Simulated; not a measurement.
**YCu: a listed cell, distorted in several ways**

A set of self-consistent runs on YCu under random distortions, further strains and shifts, swapped elements, other functionals, to map its energy surface near the listed cell.

Program: an electronic-structure code. Level of theory: DFT PBE, scalar-relativistic, plane waves, PAW. These are calculated values, not measurements.

### 1 Starting point

It takes space group Pm-3m (No. 221, cubic). Conventional cell: a = 3.458 Å, b = 3.458 Å, c = 3.458 Å, α = 90.00°, β = 90.00°, γ = 90.00°. Around Y (site symmetry m-3m) lie 8 Cu at 2.99 Å. Cu (site symmetry m-3m) has 8 Y at 2.99 Å as nearest neighbours.

Coordinates:

```
Y Cu
1.0
     3.45812    0.00000    0.00000
     0.00000    3.45812    0.00000
     0.00000    0.00000    3.45812
Y Cu
1 1
Direct
  0.00000 0.00000 0.00000
  0.50000 0.50000 0.50000
```

The structure comes from the Materials Project (structure only).

### 2 A distortion that keeps the symmetry

The change: strain xx, yy, zz, yz, xz, xy = -3.3, -3.3, -3.3, +0.0, +0.0, +0.0 %.

Input file input.yaml:

```yaml
crystal:
  lattice:
    - [3.3434788648, 0.0, 0.0]
    - [0.0, 3.3434788648, 0.0]
    - [0.0, 0.0, 3.3434788648]
  atoms:
    - { symbol: "Y", position: [0.0, 0.0, 0.0] }
    - { symbol: Cu, position: [0.5, 0.5, 0.5] }
basis:
  ecutwfc: 420
kpoints:
  mp_grid: { grid: [12, 12, 12] }
hamiltonian:
  xc: pbe
scf:
  occupations: { method: gaussian, width: 0.1 }
output:
  forces: true
  stress: true
  eigenvalues: true
```

Output, shortened:

```text
Warning: RAYON_NUM_THREADS=1 ignored (pool sized by the plan → 1); use --threads N
[...]
Pseudopotentials: kind: paw
Pseudopotential: Y, paw, valence charge 11, recommended cutoff 420 eV (normal), Y.paw
Pseudopotential: Cu, paw, valence charge 19, recommended cutoff 420 eV (normal), Cu.paw
Functional definition: PBE
[...]
Crystal: 2 atoms, lattice volume = 37.376 Å³
Basis set: ecut = 420 eV, 739 PW (Γ), exchange–correlation on 48×48×48 points (8 copies of the dense FFT grid, shifted against one another)
Bands: 19, of which v1, the nominal top of the filled ones, is band 15 counted from 1 (14 counted from 0)
Symmetry: 48 space group operations
Space group: Pm-3m (ITA 221), of the structure as read, at distance tolerance 3.3e-5 Å
k-points: 84 of 1728
[...]
SCF iter   1: F=—  HF=-10474.206059 eV  |F-HF|=—  |Δ(HF+E_count)|=         —  Δρ=3.23e-3  dr2=2.43e-3  ethr=1.77e-3  ⟨swp⟩=5.5  Hψ=6586  notcnv=0
[...]
SCF iter   6: F=-10474.206454 eV  HF=-10474.206454 eV  |F-HF|=2.18e-9  |Δ(HF+E_count)|=   8.29e-9  Δρ=2.31e-6  dr2=9.39e-10  ethr=1.41e-10  ⟨swp⟩=2.2  Hψ=5662  notcnv=0
[...]
SCF converged after 6 iterations
Free energy (F): -10474.206454 eV
[...]
E sigma→0 (E₀):  -10474.204303 eV
Entropy (-TS):   -0.004302 eV (-2.151 meV/atom)
Fermi energy:    14.057609 eV
[...]
--- Forces (eV/Å), atoms counted from 1 ---
  atom   1  Y     -0.00000000    -0.00000000    -0.00000000
  atom   2  Cu     0.00000000    -0.00000000     0.00000000
[...]
--- Stress (GPa, compression-positive) ---
       10.895552      -0.000000      -0.000000
       -0.000000      10.895552      -0.000000
       -0.000000       0.000000      10.895552
  P = ⅓ Tr σ = 10.8956 GPa (108.956 kbar)
--- Band table (eV; the first three rows and the last of 84) ---
  k-point 0: bands = ["-99.0348", "-56.3933", "-56.3933", "-56.3933", "-28.3816", "-8.1615", "-8.1615", "-8.1615", "7.1818", "10.0154", "10.0154", "10.9127", "10.9127", "10.9127", "14.5096", "14.5096", "19.2864", "19.2864", "19.2864"]
[...]
```

Run time: 2.7 s. Hardware: 1 thread of an Arm CPU, shared host; peak memory 0.34 GiB.

### 3 Random moves and strain, cell strained

The change: strain xx, yy, zz, yz, xz, xy = +2.0, +4.2, +0.5, -0.1, +0.2, -0.2 %; atoms moved by 0.06 Å root mean square, at most 0.06 Å.

Input file input.yaml:

```yaml
crystal:
  lattice:
    - [3.5273814413, -0.00809199, 0.0085069639]
    - [-0.00809199, 3.6045665768, -0.0050834296]
    - [0.0085069639, -0.0050834296, 3.4742302077]
  atoms:
    - { symbol: "Y", position: [-0.0054943222, 0.0033631035, -0.0161099309] }
    - { symbol: Cu, position: [0.5054943222, 0.4966368965, 0.5161099309] }
basis:
  ecutwfc: 420
kpoints:
  mp_grid: { grid: [10, 10, 10] }
hamiltonian:
  xc: pbe
scf:
  occupations: { method: gaussian, width: 0.1 }
output:
  forces: true
  stress: true
  eigenvalues: true
```

Output, shortened:

```text
Warning: RAYON_NUM_THREADS=1 ignored (pool sized by the plan → 1); use --threads N
[...]
Pseudopotentials: kind: paw
Pseudopotential: Y, paw, valence charge 11, recommended cutoff 420 eV (normal), Y.paw
Pseudopotential: Cu, paw, valence charge 19, recommended cutoff 420 eV (normal), Cu.paw
Functional definition: PBE
[...]
Crystal: 2 atoms, lattice volume = 44.173 Å³
Basis set: ecut = 420 eV, 867 PW (Γ), exchange–correlation on 48×50×48 points (8 copies of the dense FFT grid, shifted against one another)
Bands: 19, of which v1, the nominal top of the filled ones, is band 15 counted from 1 (14 counted from 0)
Symmetry: 1 space group operations
Space group: P1 (ITA 1), of the structure as read, at distance tolerance 3.5e-5 Å
k-points: 504 of 1000 (time reversal used)
[...]
SCF iter   1: F=—  HF=-10474.311792 eV  |F-HF|=—  |Δ(HF+E_count)|=         —  Δρ=2.23e-3  dr2=1.56e-3  ethr=1.77e-3  ⟨swp⟩=5.7  Hψ=39827  notcnv=0
[...]
SCF iter   6: F=-10474.312411 eV  HF=-10474.312411 eV  |F-HF|=2.46e-9  |Δ(HF+E_count)|=   2.64e-7  Δρ=6.36e-6  dr2=1.41e-8  ethr=3.33e-10  ⟨swp⟩=5.4  Hψ=40579  notcnv=0
[...]
SCF converged after 6 iterations
Free energy (F): -10474.312411 eV
[...]
E sigma→0 (E₀):  -10474.309991 eV
Entropy (-TS):   -0.004840 eV (-2.420 meV/atom)
Fermi energy:    11.470178 eV
[...]
--- Forces (eV/Å), atoms counted from 1 ---
  atom   1  Y      0.07874660    -0.04777632     0.24202395
  atom   2  Cu    -0.07874323     0.04777587    -0.24200526
[...]
--- Stress (GPa, compression-positive) ---
       -2.496358       0.133916      -0.020814
        0.133916      -4.016738       0.011394
       -0.020814       0.011394      -1.329114
  P = ⅓ Tr σ = -2.6141 GPa (-26.141 kbar)
--- Band table (eV; the first three rows and the last of 504) ---
  k-point 0: bands = ["-101.1810", "-58.5531", "-58.5436", "-58.5354", "-31.3418", "-11.1923", "-11.1682", "-11.1510", "5.2105", "8.0956", "8.1413", "8.7383", "8.7705", "8.8026", "11.8907", "12.0104", "15.8612", "15.9167", "16.0195"]
[...]
```

Wall time 33 s (1 thread of an Arm CPU, shared host); peak memory 0.66 GiB.

### 4 Functional and cell changed: r2SCAN

The change: strain xx, yy, zz, yz, xz, xy = -2.8, -2.8, -2.8, +0.0, +0.0, +0.0 %.

Input file input.yaml:

```yaml
crystal:
  lattice:
    - [3.3608731852, 0.0, 0.0]
    - [0.0, 3.3608731852, 0.0]
    - [0.0, 0.0, 3.3608731852]
  atoms:
    - { symbol: "Y", position: [0.0, 0.0, 0.0] }
    - { symbol: Cu, position: [0.5, 0.5, 0.5] }
basis:
  ecutwfc: 500
kpoints:
  mp_grid: { grid: [12, 12, 12] }
hamiltonian:
  xc: r2scan
scf:
  occupations: { method: gaussian, width: 0.1 }
output:
  forces: true
  stress: true
  eigenvalues: true
```

Output, shortened:

```text
Warning: RAYON_NUM_THREADS=1 ignored (pool sized by the plan → 1); use --threads N
[...]
Pseudopotentials: kind: paw
Pseudopotential: Y, paw, valence charge 11, recommended cutoff 500 eV (meta_gga), Y.paw
Pseudopotential: Cu, paw, valence charge 19, recommended cutoff 500 eV (meta_gga), Cu.paw
Functional definition: r2SCAN
[...]
Crystal: 2 atoms, lattice volume = 37.963 Å³
Basis set: ecut = 500 eV, 949 PW (Γ), exchange–correlation on 100×100×100 points (64 copies of the dense FFT grid, shifted against one another)
Bands: 19, of which v1, the nominal top of the filled ones, is band 15 counted from 1 (14 counted from 0)
Symmetry: 48 space group operations
Space group: Pm-3m (ITA 221), of the structure as read, at distance tolerance 3.4e-5 Å
k-points: 84 of 1728
[...]
SCF iter   1: F=—  HF=-10491.335938 eV  |F-HF|=—  |Δ(HF+E_count)|=         —  Δρ=2.80e-2  dr2=2.33e-1  dr2_τ=5.98e-3  ethr=1.77e-3  ⟨swp⟩=5.1  Hψ=6443  notcnv=0
[...]
SCF iter   8: F=-10491.353194 eV  HF=-10491.353194 eV  |F-HF|=8.17e-10  |Δ(HF+E_count)|=   1.25e-7  Δρ=1.56e-6  dr2=8.55e-10  dr2_τ=1.58e-10  ethr=3.33e-10  ⟨swp⟩=3.1  Hψ=6077  notcnv=0
[...]
SCF converged after 8 iterations
Free energy (F): -10491.353194 eV
[...]
E sigma→0 (E₀):  -10491.351642 eV
Entropy (-TS):   -0.003103 eV (-1.551 meV/atom)
Fermi energy:    13.772631 eV
[...]
--- Forces (eV/Å), atoms counted from 1 ---
  atom   1  Y     -0.00000000     0.00000000     0.00000000
  atom   2  Cu     0.00000000    -0.00000000     0.00000000
[...]
--- Stress (GPa, compression-positive) ---
        8.048700       0.000000       0.000000
        0.000000       8.048700      -0.000000
        0.000000       0.000000       8.048700
  P = ⅓ Tr σ = 8.0487 GPa (80.487 kbar)
--- Band table (eV; the first three rows and the last of 84) ---
  k-point 0: bands = ["-103.1489", "-58.9550", "-58.9550", "-58.9550", "-30.2687", "-9.3882", "-9.3882", "-9.3882", "6.6031", "9.6459", "9.6459", "10.5499", "10.5499", "10.5499", "14.4320", "14.4320", "19.2474", "19.2474", "19.2474"]
[...]
```

Wall time 10 s (1 thread of an Arm CPU, shared host); peak memory 0.42 GiB.

### 5 Functional and cell changed: LDA

What differs from the listed cell: strain xx, yy, zz, yz, xz, xy = +0.6, +0.6, +0.6, +0.0, +0.0, +0.0 %.

Input file input.yaml:

```yaml
crystal:
  lattice:
    - [3.4792790562, 0.0, 0.0]
    - [0.0, 3.4792790562, 0.0]
    - [0.0, 0.0, 3.4792790562]
  atoms:
    - { symbol: "Y", position: [0.0, 0.0, 0.0] }
    - { symbol: Cu, position: [0.5, 0.5, 0.5] }
basis:
  ecutwfc: 420
kpoints:
  mp_grid: { grid: [12, 12, 12] }
hamiltonian:
  xc: lda
scf:
  occupations: { method: gaussian, width: 0.1 }
output:
  forces: true
  stress: true
  eigenvalues: true
```

Output, shortened:

```text
Warning: RAYON_NUM_THREADS=1 ignored (pool sized by the plan → 1); use --threads N
[...]
Pseudopotentials: kind: paw
Pseudopotential: Y, paw, valence charge 11, recommended cutoff 420 eV (normal), Y.paw
Pseudopotential: Cu, paw, valence charge 19, recommended cutoff 420 eV (normal), Cu.paw
Functional definition: SPW92
[...]
Crystal: 2 atoms, lattice volume = 42.118 Å³
Basis set: ecut = 420 eV, 799 PW (Γ)
Bands: 19, of which v1, the nominal top of the filled ones, is band 15 counted from 1 (14 counted from 0)
Symmetry: 48 space group operations
Space group: Pm-3m (ITA 221), of the structure as read, at distance tolerance 3.5e-5 Å
k-points: 84 of 1728
[...]
SCF iter   1: F=—  HF=-10301.666182 eV  |F-HF|=—  |Δ(HF+E_count)|=         —  Δρ=1.36e-2  dr2=3.36e-2  ethr=1.77e-3  ⟨swp⟩=5.6  Hψ=6740  notcnv=0
[...]
SCF iter   7: F=-10301.659444 eV  HF=-10301.659444 eV  |F-HF|=3.00e-10  |Δ(HF+E_count)|=   1.19e-8  Δρ=1.83e-6  dr2=7.94e-10  ethr=1.18e-10  ⟨swp⟩=4.0  Hψ=4817  notcnv=0
[...]
SCF converged after 7 iterations
Free energy (F): -10301.659444 eV
[...]
E sigma→0 (E₀):  -10301.656511 eV
Entropy (-TS):   -0.005865 eV (-2.933 meV/atom)
Fermi energy:    11.864373 eV
[...]
--- Forces (eV/Å), atoms counted from 1 ---
  atom   1  Y      0.00000000    -0.00000000     0.00000000
  atom   2  Cu     0.00000000    -0.00000000     0.00000000
[...]
--- Stress (GPa, compression-positive) ---
       -6.151337       0.000000       0.000000
        0.000000      -6.151337      -0.000000
        0.000000      -0.000000      -6.151337
  P = ⅓ Tr σ = -6.1513 GPa (-61.513 kbar)
--- Band table (eV; the first three rows and the last of 84) ---
  k-point 0: bands = ["-100.1109", "-57.9166", "-57.9166", "-57.9166", "-30.7406", "-10.5944", "-10.5944", "-10.5944", "5.3904", "8.2721", "8.2721", "8.9737", "8.9737", "8.9737", "12.2956", "12.2956", "16.5012", "16.5012", "16.5012"]
[...]
```

Run time: 3.4 s. Hardware: 1 thread of an Arm CPU, shared host; peak memory 0.34 GiB.

(Continued in part 2 of 2.)
